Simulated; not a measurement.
**AlGaO (triplet): one geometry, many settings**

What do other methods and options give for AlGaO (triplet) at this geometry, and how long do they take?

The runs use an electronic-structure code, Gaussian basis; the settings change from run to run.

35 further runs of the same task are left out: 12 for a known fault of the program, 13 that didn't finish, 10 set aside as unsound or not needed.

## 1. The geometry

The geometry is a PBE0/def2-TZVP stationary point (not a proven minimum). No spin-orbit coupling is included. The filled d shell of Ga may be among the frozen orbitals whatever the setting's name suggests; the logs give the count.

3 atoms, charge 0, spin multiplicity 3.

Atoms are counted from 1 here; the program's logs count them from 0.

Bond lengths: Al1–O2 1.696 Å, O2–Ga3 1.801 Å. Angles: Al1–O2–Ga3 180.0°.

## 2. HF/cc-pVDZ

The input, in.yaml:

```yaml
crystal:
  periodic: [false, false, false]
  atoms:
    - {symbol: Al, position_ang: [0.000000, 0.000000, 1.730700]}
    - {symbol: O, position_ang: [0.000000, 0.000000, 0.035000]}
    - {symbol: Ga, position_ang: [0.000000, 0.000000, -1.765700]}
basis:
  gaussian: {orbitals: cc-pVDZ}
magnetization: {spin_polarized: false, initial_magnetization: 2}
hamiltonian: {xc: hf}
scf: {lower_state_search: light}
output: {forces: true, orbitals: {seedname: orbitals}}
```

Command:

```
> dft run in.yaml --threads 1 --pin off --events-out ev --progress --plain --max-ram 2393MiB
```

The log of the run:

```text
Functional definition: HF
  name "HF"
  cite "Fock, Z. Phys. 61, 126 (1930) doi:10.1007/BF01340294"
  parent pbe
  exchange = exact_x
  correlation = 0
633 factors; integrals over basis functions are off by at most 5.7e-4 eV
mean field evaluation 1: about -60947.5525 eV, gradient 4.1e1 eV
mean field evaluation 2: about -60947.5630 eV, gradient 4.1e1 eV
mean field evaluation 4: about -60951.8214 eV, gradient 5.6e0 eV
mean field evaluation 8: about -60953.6468 eV, gradient 7.2e-1 eV
mean field evaluation 16: about -60953.6620 eV, gradient 1.3e-5 eV
mean field evaluation 32: about -60950.4231 eV, gradient 1.1e0 eV
mean field evaluation 64: about -60953.1746 eV, gradient 7.2e-4 eV
mean field evaluation 96: about -60949.7000 eV, gradient 1.1e1 eV
mean field evaluation 128: about -60945.9105 eV, gradient 5.7e0 eV
mean field -60953.66204939 eV, -2240.0057644390 hartree, gradient 1.3e-5 eV, S^2 2.000000; 1 other end points of the search recorded, 0 dependent functions left out
the calculation of the forces begins
reference -60953.66204939 eV, -2240.0057644390 hartree; 27, 25 occupied and 32, 34 virtual orbitals, 633 factors
Total energy: -60953.66204939 eV, -2240.0057644390 hartree
Atom 0 at     0.000000     0.000000     1.730700 Å, force    -0.000000     0.000000     0.409927 eV/Å
Atom 1 at     0.000000     0.000000     0.035000 Å, force    -0.000000    -0.000000    -0.514850 eV/Å
Atom 2 at     0.000000     0.000000    -1.765700 Å, force    -0.000000     0.000000     0.104923 eV/Å
Dipole moment:     0.000000    -0.000000     0.022849 e Å
```

Run time: 2.9 s. Hardware: 1 thread of Arm Neoverse V2, shared host.

## 3. HF/6-31G

in.yaml, as its differences from that of step 2:

```diff
@@ -7,6 +7,6 @@
 basis:
-  gaussian: {orbitals: cc-pVDZ}
+  gaussian: {orbitals: 6-31G}
 magnetization: {spin_polarized: false, initial_magnetization: 2}
 hamiltonian: {xc: hf}
-scf: {lower_state_search: light}
+scf: {lower_state_search: full}
 output: {forces: true, orbitals: {seedname: orbitals}}
```

The command is unchanged.

The log of the run, shortened:

```text
Functional definition: HF
  name "HF"
  cite "Fock, Z. Phys. 61, 126 (1930) doi:10.1007/BF01340294"
  parent pbe
[...]
468 factors; integrals over basis functions are off by at most 4.1e-4 eV
[...]
mean field -60944.54131398 eV, -2239.6705835950 hartree, gradient 3.3e-5 eV, S^2 2.000000; 11 other end points of the search recorded, 0 dependent functions left out
[...]
reference -60944.54131398 eV, -2239.6705835950 hartree; 27, 25 occupied and 24, 26 virtual orbitals, 468 factors
Total energy: -60944.54131398 eV, -2239.6705835950 hartree
Atom 0 at     0.000000     0.000000     1.730700 Å, force    -0.000000     0.000000     0.685640 eV/Å
Atom 1 at     0.000000     0.000000     0.035000 Å, force     0.000000    -0.000000    -1.475022 eV/Å
Atom 2 at     0.000000     0.000000    -1.765700 Å, force     0.000000     0.000000     0.789382 eV/Å
Dipole moment:    -0.000000     0.000000     0.211194 e Å
```

It took 3.9 s on 1 thread of Arm Neoverse V2, shared host.

## 4. MP2 on UHF/cc-pVDZ

The input, in.yaml:

```yaml
crystal:
  periodic: [false, false, false]
  atoms:
    - {symbol: Al, position_ang: [0.000000, 0.000000, 1.730700]}
    - {symbol: O, position_ang: [0.000000, 0.000000, 0.035000]}
    - {symbol: Ga, position_ang: [0.000000, 0.000000, -1.765700]}
basis:
  gaussian: {orbitals: cc-pVDZ}
magnetization: {spin_polarized: true, initial_magnetization: 2}
correlation: {method: mp2, electrons: valence}
accuracy: high
scf: {lower_state_search: full}
```

Launched as before.

The log of the run, shortened:

```text
Functional definition: HF
  name "HF"
  cite "Fock, Z. Phys. 61, 126 (1930) doi:10.1007/BF01340294"
  parent pbe
[...]
1156 factors; integrals over basis functions are off by at most 4.6e-9 eV
[...]
mean field -60953.68087101 eV, -2240.0064561208 hartree, gradient 1.1e-8 eV, S^2 2.002653; 15 other end points of the search recorded, 0 dependent functions left out
15 core orbitals not correlated: weight in the atoms' cores, before any rotation towards them, 1.000 or more for the frozen orbitals, at most 0.000 for the correlated occupied ones
reference -60953.68087101 eV, -2240.0064561208 hartree; 12, 10 occupied and 32, 34 virtual orbitals, 1156 factors
second order -7.36948652 eV of doubles, -0.00000000 eV of singles
Total energy: -60961.05035753 eV, -2240.2772797552 hartree
```

Run time: 9.5 s. Hardware: 1 thread of Arm Neoverse V2, shared host.

From the report: ⟨S²⟩ of the determinant 2.003 (pure triplet: 2.00).

## 5. HF/cc-pVDZ

The input, in.yaml:

```yaml
crystal:
  periodic: [false, false, false]
  atoms:
    - {symbol: Al, position_ang: [0.000000, 0.000000, 1.730700]}
    - {symbol: O, position_ang: [0.000000, 0.000000, 0.035000]}
    - {symbol: Ga, position_ang: [0.000000, 0.000000, -1.765700]}
basis:
  gaussian: {orbitals: cc-pVDZ}
magnetization: {spin_polarized: false, initial_magnetization: 2}
hamiltonian: {xc: hf}
output: {orbitals: {seedname: orbitals}}
```

Same command.

The log of the run:

```text
Functional definition: HF
  name "HF"
  cite "Fock, Z. Phys. 61, 126 (1930) doi:10.1007/BF01340294"
  parent pbe
  exchange = exact_x
  correlation = 0
633 factors; integrals over basis functions are off by at most 5.7e-4 eV
mean field evaluation 1: about -60947.5525 eV, gradient 4.1e1 eV
mean field evaluation 2: about -60947.5630 eV, gradient 4.1e1 eV
mean field evaluation 4: about -60951.8214 eV, gradient 5.6e0 eV
mean field evaluation 8: about -60953.6468 eV, gradient 7.2e-1 eV
mean field evaluation 16: about -60953.6620 eV, gradient 1.3e-5 eV
mean field evaluation 32: about -60950.4231 eV, gradient 1.1e0 eV
mean field evaluation 64: about -60953.1746 eV, gradient 7.2e-4 eV
mean field evaluation 96: about -60949.7000 eV, gradient 1.1e1 eV
mean field evaluation 128: about -60945.9105 eV, gradient 5.7e0 eV
mean field -60953.66204939 eV, -2240.0057644390 hartree, gradient 1.3e-5 eV, S^2 2.000000; 1 other end points of the search recorded, 0 dependent functions left out
reference -60953.66204939 eV, -2240.0057644390 hartree; 27, 25 occupied and 32, 34 virtual orbitals, 633 factors
Total energy: -60953.66204939 eV, -2240.0057644390 hartree
```

Run time: 2.5 s. Hardware: 1 thread of Arm Neoverse V2, shared host.

## 6. HF/STO-3G

in.yaml, as its differences from that of step 5:

```diff
@@ -7,5 +7,6 @@
 basis:
-  gaussian: {orbitals: cc-pVDZ}
+  gaussian: {orbitals: STO-3G, fitting: {mean_field: def2-universal-jkfit}}
 magnetization: {spin_polarized: false, initial_magnetization: 2}
 hamiltonian: {xc: hf}
-output: {orbitals: {seedname: orbitals}}
+accuracy: high
+output: {forces: true, orbitals: {seedname: orbitals}}
```

The command is unchanged.

The log of the run, shortened:

```text
Functional definition: HF
  name "HF"
  cite "Fock, Z. Phys. 61, 126 (1930) doi:10.1007/BF01340294"
  parent pbe
[...]
471 factors; integrals over basis functions are off by at most 1.6e-2 eV
[...]
mean field -60242.26930291 eV, -2213.8625632051 hartree, gradient 1.1e-8 eV, S^2 2.000000; 5 other end points of the search recorded, 0 dependent functions left out
[...]
reference -60242.26930291 eV, -2213.8625632051 hartree; 27, 25 occupied and 5, 7 virtual orbitals, 471 factors
Total energy: -60242.26930291 eV, -2213.8625632051 hartree
Atom 0 at     0.000000     0.000000     1.730700 Å, force     0.000000     0.000000    -0.768464 eV/Å
Atom 1 at     0.000000     0.000000     0.035000 Å, force    -0.000000    -0.000000    -3.088469 eV/Å
Atom 2 at     0.000000     0.000000    -1.765700 Å, force     0.000000     0.000000     3.856933 eV/Å
Dipole moment:    -0.000000    -0.000000     0.768019 e Å
```

Run time: 2.1 s. Hardware: 1 thread of Arm Neoverse V2, shared host.

## 7. CASSCF(6,4)/cc-pVDZ

The input, in.yaml:

```yaml
crystal:
  periodic: [false, false, false]
  atoms:
    - {symbol: Al, position_ang: [0.000000, 0.000000, 1.730700]}
    - {symbol: O, position_ang: [0.000000, 0.000000, 0.035000]}
    - {symbol: Ga, position_ang: [0.000000, 0.000000, -1.765700]}
basis:
  gaussian: {orbitals: cc-pVDZ, point_charges: [{charge: 0.50, position_ang: [3.267, -0.773, 0.990]}]}
magnetization: {spin_polarized: false, initial_magnetization: 2}
hamiltonian: {pseudopotentials: {relativity: none}}
correlation: {active_space: {window: {electrons: 6, orbitals: 4}}}
scf: {lower_state_search: off}
output: {forces: true}
```

The command is unchanged.

The log of the run, shortened:

```text
Functional definition: HF
  name "HF"
  cite "Fock, Z. Phys. 61, 126 (1930) doi:10.1007/BF01340294"
  parent pbe
[...]
633 factors; integrals over basis functions are off by at most 5.7e-4 eV
[...]
mean field -60953.95111027 eV, -2240.0163872305 hartree, gradient 6.4e-6 eV, S^2 2.000000; 0 other end points of the search recorded, 0 dependent functions left out
reference -60953.95111027 eV, -2240.0163872305 hartree; 27, 25 occupied and 32, 34 virtual orbitals, 633 factors
state -60953.95503201 eV, -2240.0165313516 hartree
[...]
Total energy: -60953.95503201 eV, -2240.0165313516 hartree
Atom 0 at     0.000000     0.000000     1.730700 Å, force     0.191126    -0.045222     0.248004 eV/Å
Atom 1 at     0.000000     0.000000     0.035000 Å, force     0.149171    -0.035295    -0.059742 eV/Å
Atom 2 at     0.000000     0.000000    -1.765700 Å, force    -0.104461     0.024716    -0.276101 eV/Å
Dipole moment:    -0.264730     0.062637    -0.051872 e Å
Checks for a lower state left out: stability, starts, cluster_reference, orbital_swaps, neighbouring_geometries, increment
```

Run time: 2.2 s. Hardware: 1 thread of Arm Neoverse V2, shared host.

From the report: 16 determinants; active occupations 2.00, 2.00, 1.00, 1.00.

## 8. BCCD on UHF/6-31G

The input, in.yaml:

```yaml
crystal:
  periodic: [false, false, false]
  atoms:
    - {symbol: Al, position_ang: [0.000000, 0.000000, 1.730700]}
    - {symbol: O, position_ang: [0.000000, 0.000000, 0.035000]}
    - {symbol: Ga, position_ang: [0.000000, 0.000000, -1.765700]}
basis:
  gaussian: {orbitals: 6-31G}
magnetization: {spin_polarized: true, initial_magnetization: 2}
correlation: {method: bccd, electrons: valence}
scf: {lower_state_search: off}
output: {forces: true}
```

The command is unchanged.

The log of the run, shortened:

```text
Functional definition: HF
  name "HF"
  cite "Fock, Z. Phys. 61, 126 (1930) doi:10.1007/BF01340294"
  parent pbe
[...]
468 factors; integrals over basis functions are off by at most 4.1e-4 eV
[...]
mean field -60944.56079600 eV, -2239.6712995459 hartree, gradient 1.7e-6 eV, S^2 2.003419; 0 other end points of the search recorded, 0 dependent functions left out
15 core orbitals not correlated: weight in the atoms' cores, before any rotation towards them, 1.000 or more for the frozen orbitals, at most 0.000 for the correlated occupied ones
reference -60944.56079600 eV, -2239.6712995459 hartree; 12, 10 occupied and 24, 26 virtual orbitals, 468 factors
second order -9.27778938 eV of doubles, -0.00000000 eV of singles
cycle   1  -8.53906188 eV  change    7.4e-1 eV  update   1.2e-1
[...]
cycle  19  -9.01764592 eV  change    1.6e-7 eV  update   4.6e-7
[...]
Total energy: -60953.57844192 eV, -2240.0026919210 hartree
Atom 0 at     0.000000     0.000000     1.730700 Å, force    -0.000000     0.000000     1.513105 eV/Å
Atom 1 at     0.000000     0.000000     0.035000 Å, force     0.000000     0.000000    -1.646170 eV/Å
Atom 2 at     0.000000     0.000000    -1.765700 Å, force     0.000000    -0.000000     0.133065 eV/Å
Dipole moment:    -0.000000     0.000000     0.051567 e Å
Checks for a lower state left out: starts, cluster_reference, orbital_swaps, neighbouring_geometries, increment
```

It took 8 s on 1 thread of Arm Neoverse V2, shared host.

From the report: ⟨S²⟩ of the determinant 2.003 (pure triplet: 2.00); correlation -9.0176 eV; largest double amplitude 0.07.

## 9. MP2 on ROHF/cc-pVDZ

The input, in.yaml:

```yaml
crystal:
  periodic: [false, false, false]
  atoms:
    - {symbol: Al, position_ang: [0.000000, 0.000000, 1.730700]}
    - {symbol: O, position_ang: [0.000000, 0.000000, 0.035000]}
    - {symbol: Ga, position_ang: [0.000000, 0.000000, -1.765700]}
basis:
  gaussian: {orbitals: cc-pVDZ, point_charges: [{charge: 0.50, position_ang: [4.229, 0.422, 0.877]}]}
magnetization: {spin_polarized: false, initial_magnetization: 2}
correlation: {method: mp2, electrons: outside_noble_gas}
output: {forces: true}
```

Launched as before.

The log of the run, shortened:

```text
Functional definition: HF
  name "HF"
  cite "Fock, Z. Phys. 61, 126 (1930) doi:10.1007/BF01340294"
  parent pbe
[...]
633 factors; integrals over basis functions are off by at most 5.7e-4 eV
[...]
mean field -60953.79772628 eV, -2240.0107504726 hartree, gradient 2.7e-6 eV, S^2 2.000000; 8 other end points of the search recorded, 0 dependent functions left out
[...]
20 core orbitals not correlated, not the lowest: weight in the atoms' cores, before any rotation towards them, 0.679 or more for the frozen orbitals, at most 0.317 for the correlated occupied ones
reference -60953.79772628 eV, -2240.0107504726 hartree; 7, 5 occupied and 32, 34 virtual orbitals, 633 factors
second order -6.92218872 eV of doubles, -0.01098786 eV of singles
[...]
Total energy: -60960.73090286 eV, -2240.2655400126 hartree
Atom 0 at     0.000000     0.000000     1.730700 Å, force     0.082462     0.008229     1.317086 eV/Å
Atom 1 at     0.000000     0.000000     0.035000 Å, force     0.092151     0.009195    -0.555099 eV/Å
Atom 2 at     0.000000     0.000000    -1.765700 Å, force    -0.070199    -0.007005    -0.804154 eV/Å
Dipole moment:    -0.183713    -0.018332    -0.072149 e Å
```

It took 12 s on 1 thread of Arm Neoverse V2, shared host.

## 10. CASSCF(8,7)/cc-pVDZ

The input, in.yaml:

```yaml
crystal:
  periodic: [false, false, false]
  atoms:
    - {symbol: Al, position_ang: [0.000000, 0.000000, 1.730700]}
    - {symbol: O, position_ang: [0.000000, 0.000000, 0.035000]}
    - {symbol: Ga, position_ang: [0.000000, 0.000000, -1.765700]}
basis:
  gaussian: {orbitals: cc-pVDZ}
magnetization: {spin_polarized: false, initial_magnetization: 2}
correlation: {active_space: {window: {electrons: 8, orbitals: 7}}}
```

Same command.

The log of the run, shortened:

```text
Functional definition: HF
  name "HF"
  cite "Fock, Z. Phys. 61, 126 (1930) doi:10.1007/BF01340294"
  parent pbe
[...]
633 factors; integrals over basis functions are off by at most 5.7e-4 eV
[...]
mean field -60953.66204939 eV, -2240.0057644390 hartree, gradient 1.4e-6 eV, S^2 2.000000; 11 other end points of the search recorded, 0 dependent functions left out
reference -60953.66204939 eV, -2240.0057644390 hartree; 27, 25 occupied and 32, 34 virtual orbitals, 633 factors
state -60955.12849496 eV, -2240.0596553197 hartree
Total energy: -60955.12849496 eV, -2240.0596553197 hartree
```

Run time: 37 s. Hardware: 1 thread of Arm Neoverse V2, shared host.

From the report: 1,225 determinants; active occupations 2.00, 1.98, 1.97, 1.00, 1.00, 0.03, 0.02.

## 11. The runs in one table

Where basis and cores are those of an earlier UCCSDT(Q)/cc-pVDZ run (-60961.2505 eV), and the state is the same kind, the miss against it is given.

```tsv
level	correlated	functions	energy (eV)	from UCCSDT(Q) (meV)	time
HF/cc-pVDZ		59	-60953.6620	7588.4	2.9 s
HF/6-31G		51	-60944.5413		3.9 s
MP2 on UHF/cc-pVDZ	valence	59	-60961.0504		9.5 s
HF/cc-pVDZ		59	-60953.6620	7588.4	2.5 s
HF/STO-3G		32	-60242.2693		2.1 s
CASSCF(6,4)/cc-pVDZ (beside a point charge)		59	-60953.9550		2.2 s
BCCD on UHF/6-31G	valence	51	-60953.5784		8 s
MP2 on ROHF/cc-pVDZ (beside a point charge)	outside noble gas	59	-60960.7309		12 s
CASSCF(8,7)/cc-pVDZ		59	-60955.1285	6122.0	37 s
```

## 12. What came out

```
quantity                      value
    runs                          9
quickest           HF/STO-3G, 2.1 s
 slowest  CASSCF(8,7)/cc-pVDZ, 37 s
```

Total energies in different bases, with other cores or another treatment of relativity can't be set against each other. CASSCF(8,7)/cc-pVDZ took 17 times as long as HF/STO-3G; the jobs differ in more than the method. Hartree-Fock, CASSCF and CASCI lack dynamic correlation by design.
